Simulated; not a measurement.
# CH₈AlBNP: single points with varied inputs, part 2 of 2

Gaussian basis; the settings change from run to run. The steps go on from the part before.

## 9. wB97/x2c-TZVPPall

Set apart from the defaults: density fitting with def2-universal-jkfit.

Input file in.yaml:

```yaml
crystal:
  periodic: [false, false, false]
  atoms:
    - {symbol: C, position_ang: [-1.206742, 0.442814, -0.717406]}
    - {symbol: B, position_ang: [0.014673, -0.322283, -0.097294]}
    - {symbol: Al, position_ang: [0.500274, -2.373191, -0.551117]}
    - {symbol: N, position_ang: [0.901246, 0.309576, 0.803323]}
    - {symbol: P, position_ang: [0.940564, 1.923822, 1.442942]}
    - {symbol: H, position_ang: [-1.404170, 1.432808, -0.297288]}
    - {symbol: H, position_ang: [-1.041053, 0.566742, -1.795539]}
    - {symbol: H, position_ang: [-2.122160, -0.153093, -0.641640]}
    - {symbol: H, position_ang: [-0.334469, -3.317829, -1.530258]}
    - {symbol: H, position_ang: [1.794662, -3.021810, 0.136645]}
    - {symbol: H, position_ang: [1.675908, -0.231797, 1.158101]}
    - {symbol: H, position_ang: [0.714569, 2.657862, 0.247918]}
    - {symbol: H, position_ang: [-0.412903, 2.051579, 1.856313]}
basis:
  gaussian: {orbitals: x2c-TZVPPall, fitting: {mean_field: def2-universal-jkfit}}
hamiltonian: {xc: {name: wB97}}
output: {forces: true}
```

Command:

```sh
$ dft run in.yaml --threads 4 --pin off --events-out ev --progress --plain --max-ram 10444MiB
```

Log, shortened:

```text
Functional definition: wB97
  name "wB97"
  cite "Chai & Head-Gordon, J. Chem. Phys. 128, 084106 (2008) doi:10.1063/1.2834918"
  cite "Becke, J. Chem. Phys. 107, 8554 (1997) doi:10.1063/1.475007"
[...]
  # The coefficients of nought are those of the uniform gas.
[...]
      + integral(e_c_pw_opposite_spin*poly(b97_u_opposite, 1, cos1, cos2, cos3, cos4))
627 factors; integrals over basis functions are off by at most 1.2e0 eV
627 factors; integrals over basis functions are off by at most 1.5e-4 eV
[...]
mean field -19256.18659931 eV, -707.6518052126 hartree, gradient 5.2e-5 eV, S^2 0.000000; 0 other end points of the search recorded, 0 dependent functions left out
[...]
reference -19256.18658528 eV, -707.6518046969 hartree; 27, 27 occupied and 262, 262 virtual orbitals, 627 factors
Total energy: -19256.18658528 eV, -707.6518046969 hartree
Relativity: scalar
[...]
Atom 3 at     0.901246     0.309576     0.803323 Å, force     0.257864     0.178294     0.255443 eV/Å
Atom 4 at     0.940564     1.923822     1.442942 Å, force    -0.207751     0.037660    -0.128652 eV/Å
Atom 5 at    -1.404170     1.432808    -0.297288 Å, force    -0.011156    -0.011753    -0.010732 eV/Å
Atom 6 at    -1.041053     0.566742    -1.795539 Å, force     0.001506    -0.000794     0.041181 eV/Å
Atom 7 at    -2.122160    -0.153093    -0.641640 Å, force     0.020964     0.019613     0.004395 eV/Å
Atom 8 at    -0.334469    -3.317829    -1.530258 Å, force     0.065891     0.071596     0.077257 eV/Å
Atom 9 at     1.794662    -3.021810     0.136645 Å, force    -0.097632     0.050120    -0.050118 eV/Å
Atom 10 at     1.675908    -0.231797     1.158101 Å, force    -0.041013     0.018998    -0.023110 eV/Å
Atom 11 at     0.714569     2.657862     0.247918 Å, force     0.041738    -0.065261     0.116584 eV/Å
Atom 12 at    -0.412903     2.051579     1.856313 Å, force     0.139887    -0.013431    -0.022027 eV/Å
Dipole moment:    -0.079221     0.227141     0.026864 e Å
```

It took 7 s on 4 threads of Arm Neoverse V2, shared host; peak memory 0.79 GiB.

Largest force 0.404 eV/Å, dipole 1.16 D.

## 10. HF/ANO-RCC-VTZP

Set apart from the defaults: unrestricted orbitals, coordinates scaled by 1.12, the search for lower states set to off.

Input file in.yaml:

```yaml
crystal:
  periodic: [false, false, false]
  atoms:
    - {symbol: C, position_ang: [-1.351551, 0.495952, -0.803495]}
    - {symbol: B, position_ang: [0.016433, -0.360957, -0.108970]}
    - {symbol: Al, position_ang: [0.560307, -2.657974, -0.617251]}
    - {symbol: N, position_ang: [1.009396, 0.346725, 0.899721]}
    - {symbol: P, position_ang: [1.053431, 2.154681, 1.616096]}
    - {symbol: H, position_ang: [-1.572670, 1.604745, -0.332962]}
    - {symbol: H, position_ang: [-1.165979, 0.634751, -2.011003]}
    - {symbol: H, position_ang: [-2.376819, -0.171464, -0.718637]}
    - {symbol: H, position_ang: [-0.374605, -3.715969, -1.713889]}
    - {symbol: H, position_ang: [2.010021, -3.384427, 0.153042]}
    - {symbol: H, position_ang: [1.877017, -0.259613, 1.297073]}
    - {symbol: H, position_ang: [0.800318, 2.976805, 0.277669]}
    - {symbol: H, position_ang: [-0.462451, 2.297769, 2.079071]}
basis:
  gaussian: {orbitals: ANO-RCC-VTZP}
magnetization: {spin_polarized: true, initial_magnetization: 0}
hamiltonian: {xc: {name: HF}}
scf: {lower_state_search: off}
```

The command is unchanged.

Log:

```text
Functional definition: HF
  name "HF"
  cite "Fock, Z. Phys. 61, 126 (1930) doi:10.1007/BF01340294"
  parent pbe
  exchange = exact_x
  correlation = 0
these checks for a lower state are left out or cut short: stability, starts, cluster_reference, orbital_swaps, neighbouring_geometries, increment
2297 factors; their error is unknown
mean field evaluation 1: about -19194.9326 eV, gradient 2.5e1 eV
mean field evaluation 2: about -19197.8609 eV, gradient 1.6e1 eV
mean field evaluation 4: about -19199.1862 eV, gradient 1.2e0 eV
mean field evaluation 8: about -19199.5635 eV, gradient 2.8e-1 eV
mean field -19199.56373508 eV, -705.5709533323 hartree, gradient 1.6e-6 eV, S^2 0.000000; 0 other end points of the search recorded, 0 dependent functions left out
reference -19199.56373508 eV, -705.5709533323 hartree; 27, 27 occupied and 243, 243 virtual orbitals, 2297 factors
Total energy: -19199.56373508 eV, -705.5709533323 hartree
Relativity: scalar
Checks for a lower state left out: stability, starts, cluster_reference, orbital_swaps, neighbouring_geometries, increment
```

Run time: 7 s. Hardware: 4 threads of Arm Neoverse V2, shared host; peak memory 1.4 GiB.

⟨S²⟩ 0.000.

## 11. All runs side by side

```
               level  charge  multiplicity  geometry  functions  energy (eV)    time
      BHLYP/def2-SVP       0             1   relaxed        118   -19210.517  0.55 s
wB97X-V/x2c-TZVPPall       0             1   relaxed        289   -19253.777    70 s
       PBEsol/6-31G*       0             1    shaken         99   -19160.461   1.9 s
        RPBE/cc-pVDZ       0             1    shaken        118   -19219.614   1.3 s
          HF/pcseg-2       0             1    shaken        270   -19159.161   3.3 s
  B2PLYP/aug-pcseg-2       0             1   relaxed        422   -19211.936    55 s
      B97M-V/cc-pVTZ       0             1    scaled        270   -19207.078    10 s
   wB97/x2c-TZVPPall       0             1   relaxed        289   -19256.187     7 s
     HF/ANO-RCC-VTZP       0             1    scaled        270   -19199.564     7 s
```

## 12. What came out

This closing draws on all 2 parts.

```
                                         quantity                       value
                                             runs                           9
                                         quickest      BHLYP/def2-SVP, 0.55 s
                                          slowest  wB97X-V/x2c-TZVPPall, 70 s
spread of total energies, same state and geometry                     45.7 eV
                  dipole, same state and geometry              1.16 to 1.16 D
```

In words: wB97X-V/x2c-TZVPPall took 127 times as long as BHLYP/def2-SVP. The jobs differ in tasks and options as well as level. Total energies at one charge and spin differ by 46 eV between levels, so only differences within one level mean anything. Some of these runs are scalar-relativistic and others not, which shifts the totals of all-electron atoms past neon by several eV an atom and more; core potentials, where a basis has them, take the core out of the total altogether. At the PBE0-D4/def2-TZVP geometry and in the same state, the sound runs without point charges leave forces up to 0.40 eV/Å (wB97/x2c-TZVPPall), against 30.5 eV/Å where the atoms were moved. At that geometry and state the dipole changes by 0 % between the lowest and highest value.
